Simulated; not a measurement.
# MgF2: stress in a strained cell, part 2 of 2

Aim: deform MgF2 (equal xy, yz and zx engineering shear strains of -3 %) and compute stress, forces and field gradients with LAPW, PAW and all-electron datasets made for the crystal.

DFT PBE; a database cell (COD). «Crystal datasets» are all-electron PAW datasets made for this crystal.

## Step 5: All-electron PAW on datasets made for the crystal

Input file input.yaml:

```yaml
crystal:
  lattice:
    - [4.6213, -0.0693195, -0.0693195]
    - [-0.0693195, 4.6213, -0.0693195]
    - [-0.0452385, -0.0452385, 3.0159]
  atoms:
    - { symbol: Mg, position: [0.0, 0.0, 0.0] }
    - { symbol: Mg, position: [0.5, 0.5, 0.5] }
    - { symbol: F, position: [0.3028, 0.3028, 0.0] }
    - { symbol: F, position: [0.1972, 0.8028, 0.5] }
    - { symbol: F, position: [0.6972, 0.6972, 0.0] }
    - { symbol: F, position: [0.8028, 0.1972, 0.5] }
kpoints:
  mp_grid: { grid: [5, 5, 7] }
scf:
  occupations: { method: fermi_dirac, width: 0.02 }
hamiltonian:
  xc: pbe
  pseudopotentials: { kind: all_electron, datasets: crystal }
output:
  forces: true
  stress: true
  eigenvalues: true
  efg: { contact_densities: true }
```

Launch:

```sh
$ dft run input.yaml --threads 2 --pin off --max-ram 6144MiB --backend cpu --events-out ev --progress --plain --runs-dir out
```

Standard output:

```text
hamiltonian.pseudopotentials.datasets: crystal makes datasets for this crystal and solves the spheres of its atoms anew in each pass: cutoff 420.0 eV, the density's 1680.0 eV; for an error of 0.50 meV an atom under PBE, 3.0 meV for the cell; an energy difference from a run of another recipe may be off by several times the error for the cell, under r2SCAN by more, where some 0.1 meV an atom stays at smaller errors; F in spheres of 0.947 Å, 7 of its electrons in bands; Mg in spheres of 0.979 Å, 10 of its electrons in bands
Engine: dft
Pseudopotentials: kind: all_electron
Pseudopotential: Mg, paw, valence charge 10, recommended cutoff 420 eV (normal), Koelling and Harmon's equation, gaussian nucleus
Pseudopotential: F, paw, valence charge 7, recommended cutoff 420 eV (normal), Koelling and Harmon's equation, gaussian nucleus
Functional definition: PBE
  parameter kappa = 0.804
  parameter beta = 0.06672455060314922
  exchange = pbe_x(kappa = kappa, mu = beta*pi^2/3)
  correlation = pbe_c(beta = beta)
Crystal: 6 atoms, lattice volume = 64.365 Å³
Basis set: ecut = 420 eV, 1245 PW (Γ), exchange–correlation on 64×64×48 points (8 copies of the dense FFT grid, shifted against one another)
Bands: 30, of which v1, the nominal top of the filled ones, is band 24 counted from 1 (23 counted from 0)
Symmetry: 4 space group operations
Space group: C2/m (ITA 12), of the structure as read, at distance tolerance 4.0e-5 Å
k-points: 54 of 175
Non-local potential: Mg, projectors of the file, l = 0: 2, l = 1: 2
Non-local potential: F, projectors of the file, l = 0: 2, l = 1: 2
PAW form: soft (Blöchl's): semilocal exchange-correlation on the pseudo side does not see the compensation charge
PAW one-centre angular grid: Mg, 110 points (default); XC on its mesh's 1901 points in the sphere
PAW one-centre angular grid: F, 110 points (default); XC on its mesh's 1911 points in the sphere
Initial density: superposition of atomic densities (neutral atoms: chi_scale 0, normalization atom)
Initial wavefunctions: pseudopotential atomic-orbital guess
Functional: x = pbe(κ = 0.804, μ = 0.2195149727645171), c = pbe(β = 0.06672455060314922)
iter 1 solved again at ethr=1.79e-2 eV; its pass at ethr=1.00e-1 eV (dr2=8.60e0 eV) is discarded
SCF iter   1: F=—  HF=-21790.252111 eV  |F-HF|=—  |Δ(HF+E_count)|=         —  Δρ=1.28e-1  dr2=8.66e0  ethr=1.79e-2  ⟨swp⟩=2.7  Hψ=8070  notcnv=0
preconditioner: auto → Resta (q_TF=auto, 2.598 Å⁻¹)  ε∞=2.5  [insulator: Δε(μ)=8.767 eV  Ē_g=21.140 eV  σ=0.020 eV  W_gap=1.00  n_scr=18 (ndim 8)  ℏωp=26.2 eV  f_vac=0.000  D(μ)=0.00/eV (n_scr^D=0)  ε∞_Penn≈2.5]
iter 2 solved again at ethr=7.40e-4 eV; its pass at ethr=1.79e-2 eV (dr2=3.55e-1 eV) is discarded
SCF iter   2: F=—  HF=-21787.829954 eV  |F-HF|=—  |Δ(HF+E_count)|=    2.42e0  Δρ=3.32e-2  dr2=3.56e-1  ethr=7.40e-4  ⟨swp⟩=3.4  Hψ=7467  notcnv=0  defer=28
SCF iter   3: F=—  HF=-21787.798038 eV  |F-HF|=—  |Δ(HF+E_count)|=   3.19e-2  Δρ=1.73e-2  dr2=1.57e-1  ethr=7.40e-4  ⟨swp⟩=2.6  Hψ=3275  notcnv=0  defer=17
SCF iter   4: F=—  HF=-21787.823694 eV  |F-HF|=—  |Δ(HF+E_count)|=   2.57e-2  Δρ=3.59e-3  dr2=3.12e-3  ethr=3.28e-4  ⟨swp⟩=4.0  Hψ=4149  notcnv=0  defer=18
SCF iter   5: F=—  HF=-21787.830822 eV  |F-HF|=—  |Δ(HF+E_count)|=   7.13e-3  Δρ=1.17e-3  dr2=4.76e-4  ethr=6.49e-6  ⟨swp⟩=3.8  Hψ=4660  notcnv=0  defer=18
SCF iter   6: F=—  HF=-21787.830860 eV  |F-HF|=—  |Δ(HF+E_count)|=   3.82e-5  Δρ=1.02e-3  dr2=3.66e-4  ethr=9.92e-7  ⟨swp⟩=3.2  Hψ=4962  notcnv=0  defer=7
SCF iter   7: F=—  HF=-21787.830748 eV  |F-HF|=—  |Δ(HF+E_count)|=   1.12e-4  Δρ=3.77e-4  dr2=5.02e-5  ethr=7.62e-7  ⟨swp⟩=3.0  Hψ=3115  notcnv=0  defer=1
SCF iter   8: F=—  HF=-21787.830812 eV  |F-HF|=—  |Δ(HF+E_count)|=   6.36e-5  Δρ=9.01e-5  dr2=3.03e-6  ethr=1.04e-7  ⟨swp⟩=3.0  Hψ=3474  notcnv=0  defer=1
SCF iter   9: F=-21787.830812 eV  HF=-21787.830812 eV  |F-HF|=2.24e-9  |Δ(HF+E_count)|=   2.05e-7  Δρ=9.10e-6  dr2=4.68e-8  ethr=6.32e-9  ⟨swp⟩=3.0  Hψ=3639  notcnv=0  defer=1
SCF 1 converged in 9 iterations: F = -21787.830824 eV  dr2 = 4.68e-8
  Residual-converged pass: ⟨swp⟩=4.0  Hψ=4455  notcnv=0  max |occ|·‖R‖ = 6.5e-6 eV (tolerance 6.7e-6 eV)  dr2=4.59e-8  dr2_onsite=1.54e-8  max |Δocc| = 0.0e0
SCF converged after 9 iterations
Free energy (F): -21787.830824 eV
Harris-Foulkes:  -21787.830824 eV  (|F-HF|=2.24e-9)
Internal energy: -21787.830824 eV  (E = F + TS)
E sigma→0 (E₀):  -21787.830824 eV
Past the cutoff: the bands carry plane waves up to 1.75 times it, of which those up to 1.5 times it add -0.000146 eV an atom, each by itself; the spheres take 0.000244 eV an atom off the energy for waves past 1.75 times it
By the cutoff:   a pressure is off by up to 0.008 GPa (1.2 times the spheres' own share and the shells' term, over an atom's volume, and 0.004 GPa: a bound that held against runs at twice the plane waves)
Past the cutoffs: a stress includes -0.0002 GPa for waves and charges beyond them, in addition to the slope of what the spheres take
In the spheres:  the bands' charges fall short by 8.0e-7 e at most (sound up to 1e-3)
Fermi energy:    6.020129 eV
--- Per-component energies (eV) ---
  The terms above E_closure are by the made datasets' own strengths, without shells solved beside the bands.
--- Forces (eV/Å), atoms counted from 1 ---
  atom   1  Mg     0.00000000     0.00000000     0.00000000
  atom   2  Mg    -0.00000000     0.00000000     0.00000000
  atom   3  F     -0.04254815    -0.04254815    -0.22119805
  atom   4  F      0.05084571    -0.05084571    -0.00000000
  atom   5  F      0.04254815     0.04254815     0.22119805
  atom   6  F     -0.05084571     0.05084571     0.00000000
  max |Σ_I F_I| component: 2.85e-18 eV/Å
--- Stress (GPa, compression-positive) ---
        5.913946       3.235870       2.209045
        3.235870       5.913946       2.209045
        2.209045       2.209045       7.918657
  P = ⅓ Tr σ = 6.5822 GPa (65.822 kbar)
--- PAW observables at the nuclei: V_zz in 10²¹ V/m², potentials from the cell's mean, atoms counted from 1 ---
  atom   1  Mg V_zz =    +0.747515   η = 0.8490   by run symmetry: allowed
            electrostatic potential = -1100.763072 V   contact ρ = 7799.934473 e/Å³
  atom   2  Mg V_zz =    -1.270604   η = 0.4801   by run symmetry: allowed
            electrostatic potential = -1100.680239 V   contact ρ = 7799.900956 e/Å³
  atom   3  F  V_zz =    -4.724249   η = 0.3223   by run symmetry: allowed
            electrostatic potential = -736.242382 V   contact ρ = 3126.361363 e/Å³
  atom   4  F  V_zz =    -4.916462   η = 0.4725   by run symmetry: allowed
            electrostatic potential = -736.401365 V   contact ρ = 3126.513195 e/Å³
  atom   5  F  V_zz =    -4.724249   η = 0.3223   by run symmetry: allowed
            electrostatic potential = -736.242382 V   contact ρ = 3126.361363 e/Å³
  atom   6  F  V_zz =    -4.916462   η = 0.4725   by run symmetry: allowed
            electrostatic potential = -736.401365 V   contact ρ = 3126.513195 e/Å³
--- Band table (eV; the first three rows and the last of 54) ---
  k-point 0: bands = ["-68.4044", "-68.3271", "-35.1878", "-35.1627", "-35.1542", "-35.0994", "-35.0925", "-35.0780", "-18.4067", "-17.6517", "-17.4466", "-17.4222", "-1.7316", "-0.1576", "0.2263", "0.2760", "0.5278", "0.5457", "1.0493", "1.3263", "1.6973", "2.0403", "2.1346", "2.4120", "9.6273", "14.7407", "14.8445"]
  k-point 1: bands = ["-68.4039", "-68.3266", "-35.1855", "-35.1639", "-35.1619", "-35.0975", "-35.0946", "-35.0846", "-18.3293", "-17.6410", "-17.4512", "-17.4091", "-1.5995", "-0.0162", "0.2605", "0.3036", "0.3973", "0.4563", "0.8835", "1.1343", "1.3209", "1.9639", "2.0694", "2.3128", "10.2366", "15.1991", "15.3024"]
  k-point 2: bands = ["-68.4028", "-68.3255", "-35.1879", "-35.1779", "-35.1600", "-35.1109", "-35.0932", "-35.0881", "-18.1309", "-17.6165", "-17.4843", "-17.3796", "-1.2516", "-0.0947", "0.1922", "0.2952", "0.3750", "0.4489", "0.5986", "0.7208", "0.8061", "1.7476", "1.9034", "2.0138", "11.7052", "16.2597", "16.3640"]
  k-point 53: bands = ["-68.4018", "-68.3246", "-35.2047", "-35.1743", "-35.1592", "-35.1264", "-35.0898", "-35.0881", "-17.8404", "-17.6468", "-17.5262", "-17.4091", "-1.3247", "-1.2647", "-0.6086", "-0.5243", "0.6359", "0.8855", "0.9037", "1.2269", "1.5848", "1.7673", "1.9004", "1.9504", "14.9658", "15.7891", "15.8537"]
```

Wall time 14 s (2 threads of Arm Neoverse V1, shared host); peak memory 0.77 GiB.

This run gives: pressure 6.58 GPa; gap on the k mesh 7.22 eV (an odd mesh misses the zone boundary); largest force 0.229 eV/Å; Vzz Mg1 0.75 (η = 0.85), Mg2 -1.27 (η = 0.48), F3 -4.72 (η = 0.32), F4 -4.92 (η = 0.47) (10²¹ V/m²).

## Step 6: Stress and forces compared

Stress (GPa, compression positive):

```tsv
method	xx	yy	zz	yz	xz	xy
LAPW	5.92	5.92	7.92	2.21	2.21	3.24
PAW	5.89	5.89	7.91	2.21	2.21	3.23
crystal datasets	5.91	5.91	7.92	2.21	2.21	3.24
```

Forces (eV/Å):

```tsv
atom	LAPW x	LAPW y	LAPW z	PAW x	PAW y	PAW z	crystal datasets x	crystal datasets y	crystal datasets z
Mg1	0.000	0.000	0.000	0.000	0.000	0.000	0.000	0.000	0.000
Mg2	0.000	0.000	0.000	0.000	0.000	0.000	0.000	0.000	0.000
F3	-0.042	-0.042	-0.221	-0.041	-0.041	-0.221	-0.043	-0.043	-0.221
F4	0.051	-0.051	0.000	0.049	-0.049	0.000	0.051	-0.051	0.000
F5	0.042	0.042	0.221	0.041	0.041	0.221	0.043	0.043	0.221
F6	-0.051	0.051	0.000	-0.049	0.049	0.000	-0.051	0.051	0.000
```

| method | pressure (GPa) | gap on the k mesh (eV) | largest force (eV/Å) | Vzz Mg1 (10²¹ V/m²) | Vzz Mg2 (10²¹ V/m²) | Vzz F3 (10²¹ V/m²) | SCF cycles, all passes |
| --- | --- | --- | --- | --- | --- | --- | --- |
| LAPW | 6.59 | 7.22 | 0.229 | – | – | – | 9 |
| PAW | 6.56 | 7.23 | 0.228 | 0.74 | -1.23 | -4.76 | 6 |
| crystal datasets | 6.58 | 7.22 | 0.229 | 0.75 | -1.27 | -4.72 | 9 |

## Step 7: Outcome

This closing draws on all 2 parts.

```
                                 quantity                                           value
                                 pressure  LAPW 6.59, PAW 6.56, crystal datasets 6.58 GPa
largest shear or deviatoric stress (LAPW)                                        3.24 GPa
```

What this shows: The largest part of the stress beyond the pressure is 3.24 GPa in size, in the xy component; the atoms are carried along and not relaxed. No run of the undeformed cell stands beside it, so the pressure holds what the given cell had before the change. PAW: stress within 0.02 GPa of LAPW, forces within 2 meV/Å. Crystal datasets: stress within 0.01 GPa of LAPW, forces within 1 meV/Å.
